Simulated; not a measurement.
## Molecular dynamics of HfO2

input.yaml

```yaml
accuracy: low
crystal:
  lattice:
    - [5.337114, 0.0, 0.0]
    - [0.0, 5.396277, 0.0]
    - [-0.917953, 0.0, 5.45108]
  atoms:
    - { symbol: Hf, position: [0.3165933, 0.4743046, 0.65994138] }
    - { symbol: Hf, position: [0.82597566, 0.91853533, 0.79965079] }
    - { symbol: Hf, position: [0.7380993, 0.52022741, 0.2721338] }
    - { symbol: Hf, position: [0.34153893, 0.05459289, 0.16251802] }
    - { symbol: O, position: [0.49724022, 0.69623688, 0.99985451] }
    - { symbol: O, position: [0.54122818, 0.2456595, 0.47176082] }
    - { symbol: O, position: [0.58769895, 0.23515637, 0.02172009] }
    - { symbol: O, position: [0.48256107, 0.73388597, 0.45127519] }
    - { symbol: O, position: [0.06454805, 0.31686441, 0.30814946] }
    - { symbol: O, position: [0.9394711, 0.83536643, 0.14240223] }
    - { symbol: O, position: [0.96285923, 0.65192588, 0.62363986] }
    - { symbol: O, position: [0.12465747, 0.12687208, 0.83211885] }
basis:
  ecutwfc: 420.0
kpoints:
  mp_grid: { grid: [2, 2, 2] }
hamiltonian:
  xc: lda
  pseudopotentials: { kind: paw, paw: { folder: soft_1 } }
scf:
  occupations: { method: fermi_dirac, width: 0.36 }
  lower_state_search: "off"
md:
  timestep: 0.75
  n_steps: 220
  ensemble: nvt_langevin
  temperature: 3360.0
  initial_velocities: maxwell_boltzmann
  seed: 733567
  friction: 0.02
  temperature_schedule:
    - { n_steps: 165, end_temperature: 300.0 }
    - { n_steps: 55, end_temperature: 300.0 }
```

Launched with:

```bash
$ dft run input.yaml --threads 1 --pin off --max-ram 3072MiB --backend cpu --events-out ev --progress --plain --runs-dir out
```

It goes on from the last frame of an earlier run, with new velocities.

Output, in part (step lines):

```
md step     0: t =     0.00 fs  T =  3080.0 K (target 3360.0 K)  F+E_penalty+E_count = -66371.11464177 eV  E_kin = 4.777450 eV  (13 SCF iters)
md step     1: t =     0.75 fs  T =  3179.5 K (target 3350.7 K)  F+E_penalty+E_count = -66371.11763642 eV  E_kin = 4.931762 eV  (9 SCF iters)
md step     2: t =     1.50 fs  T =  2897.7 K (target 3332.2 K)  F+E_penalty+E_count = -66371.11348086 eV  E_kin = 4.494658 eV  (9 SCF iters)
md step     3: t =     2.25 fs  T =  2700.6 K (target 3313.6 K)  F+E_penalty+E_count = -66371.10851500 eV  E_kin = 4.188897 eV  (9 SCF iters)
md step     4: t =     3.00 fs  T =  2706.4 K (target 3295.1 K)  F+E_penalty+E_count = -66371.09883549 eV  E_kin = 4.198028 eV  (8 SCF iters)
md step     5: t =     3.75 fs  T =  2511.6 K (target 3276.5 K)  F+E_penalty+E_count = -66371.08438162 eV  E_kin = 3.895764 eV  (6 SCF iters)
md step     6: t =     4.50 fs  T =  2505.9 K (target 3258.0 K)  F+E_penalty+E_count = -66371.06182704 eV  E_kin = 3.886913 eV  (6 SCF iters)
md step     7: t =     5.25 fs  T =  2676.0 K (target 3239.5 K)  F+E_penalty+E_count = -66371.01513878 eV  E_kin = 4.150767 eV  (6 SCF iters)
[... lines left out ...]
md step   219: t =   164.25 fs  T =  1217.3 K (target 300.0 K)  F+E_penalty+E_count = -66371.56960542 eV  E_kin = 1.888189 eV  (5 SCF iters)
md step   220: t =   165.00 fs  T =  1235.9 K (target 300.0 K)  F+E_penalty+E_count = -66371.59549505 eV  E_kin = 1.917082 eV  (8 SCF iters)
```

The steps, from the saved trajectory:

| time (fs) | T (K) | potential energy less start (eV) |
| --- | --- | --- |
| 0.0 | 3080 | 0.000 |
| 5.2 | 2676 | 0.100 |
| 10.5 | 2561 | 0.644 |
| 15.8 | 2618 | 0.658 |
| 21.0 | 2806 | 0.298 |
| 26.2 | 3222 | 0.137 |
| 31.5 | 2315 | 0.575 |
| 36.8 | 2165 | 1.260 |
| 42.0 | 2155 | 1.840 |
| 47.2 | 2051 | 2.527 |
| 52.5 | 1842 | 3.190 |
| 57.8 | 1556 | 3.434 |
| 63.0 | 2039 | 2.950 |
| 68.2 | 1998 | 2.488 |
| 73.5 | 2319 | 2.502 |
| 78.8 | 1438 | 2.706 |
| 84.0 | 1562 | 2.234 |
| 89.2 | 2062 | 1.306 |
| 94.5 | 1878 | 0.809 |
| 99.8 | 2110 | 0.637 |
| 105.0 | 1955 | 0.703 |
| 110.2 | 1833 | 0.620 |
| 115.5 | 1750 | 0.401 |
| 120.8 | 1460 | 0.486 |
| 126.0 | 1306 | 0.728 |
| 131.2 | 938 | 0.775 |
| 136.5 | 823 | 0.652 |
| 141.8 | 753 | 0.504 |
| 147.0 | 659 | 0.359 |
| 152.2 | 774 | 0.155 |
| 157.5 | 995 | -0.120 |
| 162.8 | 1242 | -0.395 |

All steps were run. The schedule's set-point averaged 557 K over the second half and the system 1394 K, so it lags behind the ramp. A run of 0.17 ps of so small a system gives no equilibrium averages. Limits of this set-up: coarse k mesh, PAW files made for another functional, low accuracy level.

Mean squared displacements from the first frame to the last, about the centre of mass: Hf 0.12 Å², O 0.22 Å².

Last frame:

```xyz
12
Lattice="5.3371 0.0000 0.0000 0.0000 5.3963 0.0000 -0.9180 0.0000 5.4511" Properties=species:S:1:pos:R:3
Hf 0.910 2.628 3.555
Hf 3.573 5.365 4.247
Hf 4.138 2.842 1.265
Hf 1.790 0.076 0.995
O 1.941 4.239 5.040
O 2.554 0.904 2.776
O 3.203 1.392 0.028
O 2.285 3.682 2.200
O 0.234 1.533 1.951
O 5.363 4.422 0.679
O 4.607 3.738 3.179
O -0.296 1.388 4.755
```

The run took 18 min on 1 thread of Arm Neoverse V2, on a shared host, peak memory 0.56 GiB.
